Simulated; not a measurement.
**AlInSb2: rattled cells**

This session takes AlInSb2 and sets out to see what random moves of the atoms cost.

Program: an electronic-structure code. Level of theory: DFT PBEsol, scalar-relativistic, plane waves, PAW. These are calculated values, not measurements.

### 1 Starting point

It takes space group P-4m2 (No. 115, tetragonal). The conventional cell has a = 4.506 Å, b = 4.506 Å, c = 6.349 Å, α = 90.00°, β = 90.00°, γ = 90.00°. Al (site symmetry -4m2) has 4 Sb at 2.70 Å in its first shell of neighbours. Around In (site symmetry -4m2) lie 4 Sb at 2.82 Å. Around Sb (site symmetry 2mm) lie 2 Al at 2.70 Å and 2 In at 2.82 Å.

As a file:

```xyz
4
Lattice="4.5062 0.0000 0.0000 0.0000 4.5062 0.0000 0.0000 0.0000 6.3488" Properties=species:S:1:pos:R:3 pbc="T T T"
Al    0.0000    0.0000    0.0000
In    2.2531    2.2531    3.1744
Sb    0.0000    2.2531    1.4816
Sb    2.2531    0.0000    4.8672
```

It goes back to an entry of the Materials Project, which need not be the stable form.

The cell is taken as given, not relaxed at this level.

### 2 Zero of energy

The reference gives a free energy of -18866.4860 eV, pressure -0.73 GPa, largest force 0.012 eV/Å and gap on the mesh 0.39 eV. It was computed beforehand with the settings of the runs below.

### 3 Setting up rattled cells

All atoms are moved at random with no net shift, in some cells together with a random strain.

### 4 rms move = 0.181 Å

Contents of input.yaml:

```yaml
crystal:
  lattice:
    - [4.50616554, 0.0, 0.0]
    - [0.0, 4.50616554, 0.0]
    - [0.0, 0.0, 6.34882299]
  atoms:
    - { symbol: Al, position: [-0.0107053187, 0.0161751375, 0.0135439692] }
    - { symbol: In, position: [0.4892303379, 0.494790954, 0.4866827362] }
    - { symbol: Sb, position: [-0.0169512174, 0.4937232349, 0.2041372072] }
    - { symbol: Sb, position: [0.5384261982, -0.0046893264, 0.7956360874] }
basis:
  ecutwfc: 420
kpoints:
  mp_grid: { grid: [8, 8, 6] }
hamiltonian:
  xc: pbesol
scf:
  occupations: { method: gaussian, width: 0.03 }
output:
  forces: true
  stress: true
  eigenvalues: true
```

Command:

```
$ dft run input.yaml --threads 2 --pin off --max-ram 5120MiB --backend cpu --events-out ev --progress --plain --runs-dir out
```

The log of the run:

```text
Warning: RAYON_NUM_THREADS=2 ignored (pool sized by the plan → 2); use --threads N
Engine: dft, x86_64-unknown-linux-gnu
Pseudopotentials: kind: paw
Pseudopotential: Al, paw, valence charge 3, recommended cutoff 420 eV (normal), Al.paw
Pseudopotential: In, paw, valence charge 13, recommended cutoff 420 eV (normal), In.paw
Pseudopotential: Sb, paw, valence charge 15, recommended cutoff 420 eV (normal), Sb.paw
Functional definition: PBEsol
  exchange = pbesol_x
  correlation = pbesol_c
Crystal: 4 atoms, lattice volume = 128.916 Å³
Basis set: ecut = 420 eV, 2501 PW (Γ), exchange–correlation on 64×64×90 points (8 copies of the dense FFT grid, shifted against one another)
Bands: 28, of which v1, the nominal top of the filled ones, is band 23 counted from 1 (22 counted from 0)
Symmetry: 1 space group operations
Space group: P1 (ITA 1), of the structure as read, at distance tolerance 5.1e-5 Å
k-points: 196 of 384 (time reversal used)
Non-local potential: Al, projectors of the file, l = 0: 2, l = 1: 2, l = 2: 1
Non-local potential: In, projectors of the file, l = 0: 2, l = 1: 2, l = 2: 2, l = 3: 2
Non-local potential: Sb, projectors of the file, l = 0: 2, l = 1: 2, l = 2: 2, l = 3: 2
PAW form: soft (Blöchl's): semilocal exchange-correlation on the pseudo side does not see the compensation charge
PAW frozen core: Al, regenerated for the run's functional, and the local potential with it (the file was generated under x = pbe(κ = 0.804, μ = 0.2195149727645171), c = pbe(β = 0.06672455060314922))
PAW frozen core: In, regenerated for the run's functional, and the local potential with it (the file was generated under x = pbe(κ = 0.804, μ = 0.2195149727645171), c = pbe(β = 0.06672455060314922))
PAW frozen core: Sb, regenerated for the run's functional, and the local potential with it (the file was generated under x = pbe(κ = 0.804, μ = 0.2195149727645171), c = pbe(β = 0.06672455060314922))
PAW one-centre angular grid: Al, 110 points (default); XC on 64 Gauss nodes
PAW one-centre angular grid: In, 590 points (default); XC on 64 Gauss nodes
PAW one-centre angular grid: Sb, 590 points (default); XC on 64 Gauss nodes
Initial density: superposition of atomic densities (neutral atoms: chi_scale 0, normalization atom), corrected by the library's trained network
Initial wavefunctions: pseudopotential atomic-orbital guess
Functional: x = pbesol(κ = 0.804, μ = 0.12345679012345678), c = pbesol(β = 0.046)
SCF iter   1: F=—  HF=-18865.849297 eV  |F-HF|=—  |Δ(HF+E_count)|=         —  Δρ=2.84e-3  dr2=1.83e-2  ethr=1.77e-3  ⟨swp⟩=7.7  Hψ=26690  notcnv=0
preconditioner: auto → Resta (q_TF=auto, 2.298 Å⁻¹)  ε∞=3.3  [insulator: Δε(μ)=0.046 eV  Ē_g=11.104 eV  σ=0.030 eV  W_gap=0.71  n_scr=28 (ndim 8)  ℏωp=16.7 eV  f_vac=0.057  D(μ)=0.15/eV (n_scr^D=0)  ε∞_Penn≈3.3]
SCF iter   2: F=—  HF=-18865.841387 eV  |F-HF|=—  |Δ(HF+E_count)|=   7.91e-3  Δρ=1.57e-3  dr2=3.96e-3  ethr=3.99e-5  ⟨swp⟩=2.9  Hψ=10624  notcnv=0  defer=192
SCF iter   3: F=—  HF=-18865.840588 eV  |F-HF|=—  |Δ(HF+E_count)|=   7.99e-4  Δρ=4.86e-4  dr2=3.47e-4  ethr=8.60e-6  ⟨swp⟩=3.0  Hψ=9837  notcnv=0  defer=192
SCF iter   4: F=—  HF=-18865.840507 eV  |F-HF|=—  |Δ(HF+E_count)|=   8.10e-5  Δρ=1.73e-4  dr2=6.39e-5  ethr=7.55e-7  ⟨swp⟩=2.0  Hψ=8816  notcnv=0  defer=192
SCF iter   5: F=—  HF=-18865.840535 eV  |F-HF|=—  |Δ(HF+E_count)|=   2.84e-5  Δρ=5.33e-5  dr2=4.78e-6  ethr=1.39e-7  ⟨swp⟩=2.0  Hψ=8822  notcnv=0  defer=192
SCF iter   6: F=—  HF=-18865.840537 eV  |F-HF|=—  |Δ(HF+E_count)|=   1.87e-6  Δρ=1.71e-5  dr2=5.47e-7  ethr=1.04e-8  ⟨swp⟩=2.0  Hψ=9806  notcnv=0  defer=192
SCF iter   7: F=-18865.840537 eV  HF=-18865.840537 eV  |F-HF|=3.60e-8  |Δ(HF+E_count)|=   2.13e-7  Δρ=3.77e-6  dr2=3.00e-8  ethr=2.17e-10  ⟨swp⟩=10.1  Hψ=25714  notcnv=0
SCF 1 converged in 7 iterations: F = -18865.840537 eV  dr2 = 3.00e-8
SCF converged after 7 iterations
Free energy (F): -18865.840537 eV
Harris-Foulkes:  -18865.840537 eV  (|F-HF|=3.60e-8)
Internal energy: -18865.840466 eV  (E = F + TS)
E sigma→0 (E₀):  -18865.840501 eV
Entropy (-TS):   -0.000071 eV (-0.018 meV/atom)
Fermi energy:    6.625706 eV
--- Per-component energies (eV) ---
  E_band       = -484.411843
  E_kinetic    = 680.978525
  E_local      = -5212.499231  (includes V_loc(G=0)·N_el)
  E_nonlocal   = 1109.199811
  E_hartree    = 2278.941732
  E_xc         = -526.427099
  E_vxc        = -320.517126  (∫ρ·V_xc dr)
  E_paw        = -13540.739719  (= ΣΔE_a)
  E_vpaw       = -1299.457329  (= ΣTr[D̂ρ^β])
  E_aug_tail   = 0.000019  (compensation charges beyond the density's cutoff)
  E_ewald      = -3656.213258
  E_core_change = 0.918756  (= ΣΔE_core)
  E_smearing   = -0.000071  (= −TS)
  E_closure    = -0.000000  (closes the sum)
  Σ components = -18865.840537   (vs F -18865.840537, Δ=0.00e0)
--- Forces (eV/Å), atoms counted from 1 ---
  atom   1  Al     1.80631827    -1.10861554    -0.53592490
  atom   2  In     0.03456836    -0.04708156     0.69313620
  atom   3  Sb     0.21317992     1.15772448     1.68680755
  atom   4  Sb    -2.05406322    -0.00202685    -1.84402718
  max |Σ_I F_I| component: 8.34e-6 eV/Å
--- Stress (GPa, compression-positive) ---
        0.743533       0.139040       2.011935
        0.139039       1.491499       1.528227
        2.011935       1.528227      -0.412663
  P = ⅓ Tr σ = 0.6075 GPa (6.075 kbar)
--- Band table (eV; the first three rows and the last of 196) ---
  k-point 0: bands = ["-22.0699", "-22.0469", "-22.0371", "-22.0265", "-22.0235", "-21.7996", "-21.7727", "-21.7622", "-21.7502", "-21.7432", "-7.8893", "-7.8408", "-7.8247", "-7.8046", "-7.7977", "-4.3376", "-2.2359", "0.8308", "3.7940", "4.0989", "5.8244", "6.3610", "6.6431", "6.8217", "7.5368", "8.2541", "9.4340", "9.5043"]
  k-point 1: bands = ["-22.0699", "-22.0469", "-22.0371", "-22.0265", "-22.0235", "-21.7996", "-21.7727", "-21.7622", "-21.7502", "-21.7432", "-7.8896", "-7.8409", "-7.8249", "-7.8045", "-7.7973", "-4.2736", "-2.4342", "1.1400", "3.8465", "4.1599", "5.1993", "6.1681", "6.4199", "7.1173", "7.6492", "8.5708", "9.3722", "9.8522"]
  k-point 2: bands = ["-22.0699", "-22.0469", "-22.0371", "-22.0265", "-22.0235", "-21.7996", "-21.7728", "-21.7622", "-21.7502", "-21.7432", "-7.8904", "-7.8412", "-7.8251", "-7.8046", "-7.7964", "-4.1104", "-2.8188", "1.8546", "3.9172", "4.1117", "4.5052", "5.7700", "6.0237", "7.3103", "7.8931", "8.9730", "9.4227", "10.6234"]
  k-point 195: bands = ["-22.0674", "-22.0471", "-22.0365", "-22.0263", "-22.0233", "-21.7987", "-21.7734", "-21.7601", "-21.7481", "-21.7442", "-7.8905", "-7.8537", "-7.8211", "-7.8189", "-7.7863", "-2.5969", "-2.2364", "0.5740", "1.3360", "3.2680", "3.7231", "3.8331", "3.9121", "9.5309", "9.9840", "10.5643", "10.6237", "10.9376"]
```

Run time: 11 s. Hardware: 2 threads of AMD EPYC 9R45 (Zen 5), shared host; peak memory 0.83 GiB.

### 5 At rms move = 0.329 Å

Contents of input.yaml:

```yaml
crystal:
  lattice:
    - [4.5408208139, 0.0400962453, -0.0090778262]
    - [0.0400962453, 4.4462787551, -0.0290745072]
    - [-0.0127899233, -0.0409636304, 6.2262752119]
  atoms:
    - { symbol: Al, position: [0.0670559928, 0.0056377358, 0.0321792199] }
    - { symbol: In, position: [0.5475570484, 0.4687059924, 0.4738679771] }
    - { symbol: Sb, position: [-0.0940552729, 0.5290051078, 0.2328518354] }
    - { symbol: Sb, position: [0.4794422317, -0.003348836, 0.7611009676] }
basis:
  ecutwfc: 420
kpoints:
  mp_grid: { grid: [8, 8, 6] }
hamiltonian:
  xc: pbesol
scf:
  occupations: { method: gaussian, width: 0.03 }
output:
  forces: true
  stress: true
  eigenvalues: true
```

Command:

```
$ dft run input.yaml --threads 2 --pin off --max-ram 5120MiB --backend cpu --events-out ev --progress --plain --runs-dir out
```

The log of the run:

```text
Warning: RAYON_NUM_THREADS=2 ignored (pool sized by the plan → 2); use --threads N
Engine: dft, x86_64-unknown-linux-gnu
Pseudopotentials: kind: paw
Pseudopotential: Al, paw, valence charge 3, recommended cutoff 420 eV (normal), Al.paw
Pseudopotential: In, paw, valence charge 13, recommended cutoff 420 eV (normal), In.paw
Pseudopotential: Sb, paw, valence charge 15, recommended cutoff 420 eV (normal), Sb.paw
Functional definition: PBEsol
  exchange = pbesol_x
  correlation = pbesol_c
Crystal: 4 atoms, lattice volume = 125.691 Å³
Basis set: ecut = 420 eV, 2465 PW (Γ), exchange–correlation on 64×60×90 points (8 copies of the dense FFT grid, shifted against one another)
Bands: 28, of which v1, the nominal top of the filled ones, is band 23 counted from 1 (22 counted from 0)
Symmetry: 1 space group operations
Space group: P1 (ITA 1), of the structure as read, at distance tolerance 5.0e-5 Å
k-points: 196 of 384 (time reversal used)
Non-local potential: Al, projectors of the file, l = 0: 2, l = 1: 2, l = 2: 1
Non-local potential: In, projectors of the file, l = 0: 2, l = 1: 2, l = 2: 2, l = 3: 2
Non-local potential: Sb, projectors of the file, l = 0: 2, l = 1: 2, l = 2: 2, l = 3: 2
PAW form: soft (Blöchl's): semilocal exchange-correlation on the pseudo side does not see the compensation charge
PAW frozen core: Al, regenerated for the run's functional, and the local potential with it (the file was generated under x = pbe(κ = 0.804, μ = 0.2195149727645171), c = pbe(β = 0.06672455060314922))
PAW frozen core: In, regenerated for the run's functional, and the local potential with it (the file was generated under x = pbe(κ = 0.804, μ = 0.2195149727645171), c = pbe(β = 0.06672455060314922))
PAW frozen core: Sb, regenerated for the run's functional, and the local potential with it (the file was generated under x = pbe(κ = 0.804, μ = 0.2195149727645171), c = pbe(β = 0.06672455060314922))
PAW one-centre angular grid: Al, 110 points (default); XC on 64 Gauss nodes
PAW one-centre angular grid: In, 590 points (default); XC on 64 Gauss nodes
PAW one-centre angular grid: Sb, 590 points (default); XC on 64 Gauss nodes
Initial density: superposition of atomic densities (neutral atoms: chi_scale 0, normalization atom), corrected by the library's trained network
Initial wavefunctions: pseudopotential atomic-orbital guess
Functional: x = pbesol(κ = 0.804, μ = 0.12345679012345678), c = pbesol(β = 0.046)
SCF iter   1: F=—  HF=-18863.847253 eV  |F-HF|=—  |Δ(HF+E_count)|=         —  Δρ=3.43e-3  dr2=2.23e-2  ethr=1.77e-3  ⟨swp⟩=7.8  Hψ=27771  notcnv=0
preconditioner: auto → Kerker (q_TF=auto, 2.307 Å⁻¹)  [metal: Δε(μ)=0.016 eV  Ē_g=11.362 eV  σ=0.030 eV  W_gap=0.30  n_scr=28 (ndim 8)  ℏωp=16.9 eV  f_vac=0.034  D(μ)=0.58/eV (n_scr^D=0)]
SCF iter   2: F=—  HF=-18863.843458 eV  |F-HF|=—  |Δ(HF+E_count)|=   3.80e-3  Δρ=1.84e-3  dr2=9.54e-3  ethr=4.85e-5  ⟨swp⟩=2.8  Hψ=10301  notcnv=0  defer=173
SCF iter   3: F=—  HF=-18863.841446 eV  |F-HF|=—  |Δ(HF+E_count)|=   2.01e-3  Δρ=4.82e-4  dr2=9.48e-4  ethr=2.07e-5  ⟨swp⟩=2.1  Hψ=7645  notcnv=0  defer=173
SCF iter   4: F=—  HF=-18863.841443 eV  |F-HF|=—  |Δ(HF+E_count)|=   3.17e-6  Δρ=1.92e-4  dr2=9.89e-5  ethr=2.06e-6  ⟨swp⟩=2.0  Hψ=6689  notcnv=0  defer=173
SCF iter   5: F=—  HF=-18863.841478 eV  |F-HF|=—  |Δ(HF+E_count)|=   3.50e-5  Δρ=7.97e-5  dr2=1.53e-5  ethr=2.15e-7  ⟨swp⟩=2.0  Hψ=7586  notcnv=0  defer=173
SCF iter   6: F=—  HF=-18863.841486 eV  |F-HF|=—  |Δ(HF+E_count)|=   8.66e-6  Δρ=2.18e-5  dr2=1.79e-6  ethr=3.32e-8  ⟨swp⟩=2.0  Hψ=7855  notcnv=0  defer=173
SCF iter   7: F=—  HF=-18863.841487 eV  |F-HF|=—  |Δ(HF+E_count)|=   9.67e-7  Δρ=8.77e-6  dr2=3.61e-7  ethr=3.88e-9  ⟨swp⟩=2.0  Hψ=6716  notcnv=0  defer=173
SCF iter   8: F=-18863.841487 eV  HF=-18863.841487 eV  |F-HF|=7.99e-9  |Δ(HF+E_count)|=   8.35e-8  Δρ=3.29e-6  dr2=4.54e-8  ethr=2.17e-10  ⟨swp⟩=10.2  Hψ=24565  notcnv=0
SCF 1 converged in 8 iterations: F = -18863.841487 eV  dr2 = 4.54e-8
SCF converged after 8 iterations
Free energy (F): -18863.841487 eV
Harris-Foulkes:  -18863.841487 eV  (|F-HF|=7.99e-9)
Internal energy: -18863.841202 eV  (E = F + TS)
E sigma→0 (E₀):  -18863.841345 eV
Entropy (-TS):   -0.000285 eV (-0.071 meV/atom)
Fermi energy:    7.108745 eV
--- Per-component energies (eV) ---
  E_band       = -481.400713
  E_kinetic    = 684.151386
  E_local      = -5382.310782  (includes V_loc(G=0)·N_el)
  E_nonlocal   = 1109.531146
  E_hartree    = 2364.218543
  E_xc         = -527.936726
  E_vxc        = -322.444413  (∫ρ·V_xc dr)
  E_paw        = -13540.258894  (= ΣΔE_a)
  E_vpaw       = -1298.763435  (= ΣTr[D̂ρ^β])
  E_aug_tail   = 0.000019  (compensation charges beyond the density's cutoff)
  E_ewald      = -3572.154649
  E_core_change = 0.918756  (= ΣΔE_core)
  E_smearing   = -0.000285  (= −TS)
  E_closure    = -0.000000  (closes the sum)
  Σ components = -18863.841487   (vs F -18863.841487, Δ=0.00e0)
--- Forces (eV/Å), atoms counted from 1 ---
  atom   1  Al    -1.57579804     0.63487407    -0.26554450
  atom   2  In    -6.80911757    -0.59941473     5.98143970
  atom   3  Sb     6.86108293     0.38303258    -5.23359115
  atom   4  Sb     1.52382486    -0.41849813    -0.48231449
  max |Σ_I F_I| component: 1.04e-5 eV/Å
--- Stress (GPa, compression-positive) ---
        9.748408       2.529744     -13.573584
        2.529745      -0.314029      -3.033710
      -13.573584      -3.033709       9.659345
  P = ⅓ Tr σ = 6.3646 GPa (63.646 kbar)
--- Band table (eV; the first three rows and the last of 196) ---
  k-point 0: bands = ["-22.2116", "-22.0698", "-22.0190", "-21.8930", "-21.8814", "-21.5240", "-21.5159", "-21.4724", "-21.4466", "-21.4408", "-8.6510", "-8.2637", "-8.2229", "-8.0328", "-8.0112", "-4.1683", "-2.0647", "0.7953", "4.2791", "4.7789", "5.4709", "6.8523", "7.1048", "7.2138", "7.8020", "8.1418", "9.6600", "9.9266"]
  k-point 1: bands = ["-22.2116", "-22.0698", "-22.0190", "-21.8930", "-21.8814", "-21.5240", "-21.5159", "-21.4724", "-21.4466", "-21.4408", "-8.6509", "-8.2636", "-8.2228", "-8.0329", "-8.0112", "-4.0972", "-2.2885", "1.1205", "4.3506", "4.7012", "5.1685", "6.6460", "6.6938", "7.5131", "7.9132", "8.4674", "9.6853", "10.0905"]
  k-point 2: bands = ["-22.2116", "-22.0698", "-22.0190", "-21.8930", "-21.8814", "-21.5240", "-21.5160", "-21.4724", "-21.4466", "-21.4409", "-8.6508", "-8.2634", "-8.2224", "-8.0329", "-8.0113", "-3.9082", "-2.7231", "1.8663", "3.9062", "4.5843", "5.2557", "6.1532", "6.2781", "7.6549", "8.1352", "8.8749", "9.7512", "10.8033"]
  k-point 195: bands = ["-22.2111", "-22.0705", "-22.0174", "-21.8902", "-21.8824", "-21.5229", "-21.5162", "-21.4714", "-21.4444", "-21.4414", "-8.6584", "-8.2764", "-8.2090", "-8.0318", "-8.0032", "-2.6585", "-1.8667", "1.0229", "1.4297", "3.2117", "3.5726", "4.3090", "4.5527", "9.6081", "10.2400", "10.5911", "10.7331", "10.9624"]
```

Run time: 11 s. Hardware: 2 threads of AMD EPYC 9R45 (Zen 5), shared host; peak memory 0.79 GiB.

### 6 rms move = 0.050 Å

Contents of input.yaml:

```yaml
crystal:
  lattice:
    - [4.4620362144, 0.0305673371, -0.007985186]
    - [0.0305673371, 4.547911179, 0.0066827956]
    - [-0.0112504816, 0.0094155188, 6.345687511]
  atoms:
    - { symbol: Al, position: [0.0018302365, -0.0087405289, 0.0001316427] }
    - { symbol: In, position: [0.4898453896, 0.5003212107, 0.5037855343] }
    - { symbol: Sb, position: [0.0117841551, 0.5088636151, 0.2286071245] }
    - { symbol: Sb, position: [0.4965402188, -0.0004442969, 0.7674756985] }
basis:
  ecutwfc: 420
kpoints:
  mp_grid: { grid: [8, 8, 6] }
hamiltonian:
  xc: pbesol
scf:
  occupations: { method: gaussian, width: 0.03 }
output:
  forces: true
  stress: true
  eigenvalues: true
```

Command:

```
$ dft run input.yaml --threads 2 --pin off --max-ram 5120MiB --backend cpu --events-out ev --progress --plain --runs-dir out
```

The log of the run:

```text
[... 36 lines left out ...]
SCF 1 converged in 7 iterations: F = -18866.420555 eV  dr2 = 3.23e-8
SCF converged after 7 iterations
Free energy (F): -18866.420555 eV
Harris-Foulkes:  -18866.420555 eV  (|F-HF|=6.46e-8)
Internal energy: -18866.420555 eV  (E = F + TS)
E sigma→0 (E₀):  -18866.420555 eV
Fermi energy:    6.730927 eV
--- Per-component energies (eV) ---
  E_band       = -483.170587
  E_kinetic    = 680.488448
  E_local      = -5298.259003  (includes V_loc(G=0)·N_el)
  E_nonlocal   = 1108.901626
  E_hartree    = 2323.102679
  E_xc         = -526.268046
  E_vxc        = -320.396559  (∫ρ·V_xc dr)
  E_paw        = -13541.006092  (= ΣΔE_a)
  E_vpaw       = -1300.107469  (= ΣTr[D̂ρ^β])
  E_aug_tail   = 0.000019  (compensation charges beyond the density's cutoff)
  E_ewald      = -3614.298942
  E_core_change = 0.918756  (= ΣΔE_core)
  E_smearing   = -0.000000  (= −TS)
  E_closure    = 0.000000  (closes the sum)
  Σ components = -18866.420555   (vs F -18866.420555, Δ=0.00e0)
--- Forces (eV/Å), atoms counted from 1 ---
  atom   1  Al    -0.07666960     0.54624039     0.02606556
  atom   2  In     0.56923057     0.04518301    -0.06933919
  atom   3  Sb    -0.63300050    -0.57973424     0.17984955
  atom   4  Sb     0.14044058    -0.01168744    -0.13657581
  max |Σ_I F_I| component: 1.73e-6 eV/Å
--- Stress (GPa, compression-positive) ---
       -0.082429      -0.257777       0.803354
       -0.257777      -1.071178      -0.742563
        0.803355      -0.742563      -0.402095
  P = ⅓ Tr σ = -0.5186 GPa (-5.186 kbar)
--- Band table (eV; the first three rows and the last of 196) ---
  k-point 0: bands = ["-21.8923", "-21.8901", "-21.8748", "-21.8652", "-21.8634", "-21.8510", "-21.8401", "-21.8277", "-21.8196", "-21.8136", "-7.9552", "-7.8900", "-7.8847", "-7.8375", "-7.8288", "-4.1673", "-2.2574", "0.8114", "4.1191", "4.2881", "6.2164", "6.3896", "6.5994", "6.8625", "7.6768", "7.8970", "9.3788", "9.5010"]
  k-point 1: bands = ["-21.8923", "-21.8901", "-21.8748", "-21.8651", "-21.8634", "-21.8510", "-21.8401", "-21.8277", "-21.8196", "-21.8136", "-7.9556", "-7.8901", "-7.8848", "-7.8372", "-7.8288", "-4.0851", "-2.4845", "1.1453", "4.2065", "4.3709", "5.3304", "6.1162", "6.3154", "7.4349", "7.8152", "8.2859", "9.2527", "9.8238"]
  k-point 2: bands = ["-21.8923", "-21.8901", "-21.8748", "-21.8651", "-21.8634", "-21.8510", "-21.8402", "-21.8277", "-21.8196", "-21.8136", "-7.9563", "-7.8904", "-7.8849", "-7.8367", "-7.8288", "-3.8448", "-2.9602", "1.9302", "4.1548", "4.4765", "4.6138", "5.5837", "5.8085", "7.6296", "8.1777", "8.8905", "9.1525", "10.6887"]
  k-point 195: bands = ["-21.8928", "-21.8867", "-21.8759", "-21.8662", "-21.8609", "-21.8501", "-21.8400", "-21.8261", "-21.8177", "-21.8147", "-7.9427", "-7.9346", "-7.8587", "-7.8478", "-7.8260", "-2.2802", "-2.2260", "0.9659", "1.0019", "3.4409", "3.6336", "3.8108", "3.8278", "10.0556", "10.3458", "10.4404", "10.6000", "10.7290"]
```

Wall time 12 s (2 threads of AMD EPYC 9R45 (Zen 5), shared host); peak memory 0.83 GiB.

(Part 1 of 2 ends here.)
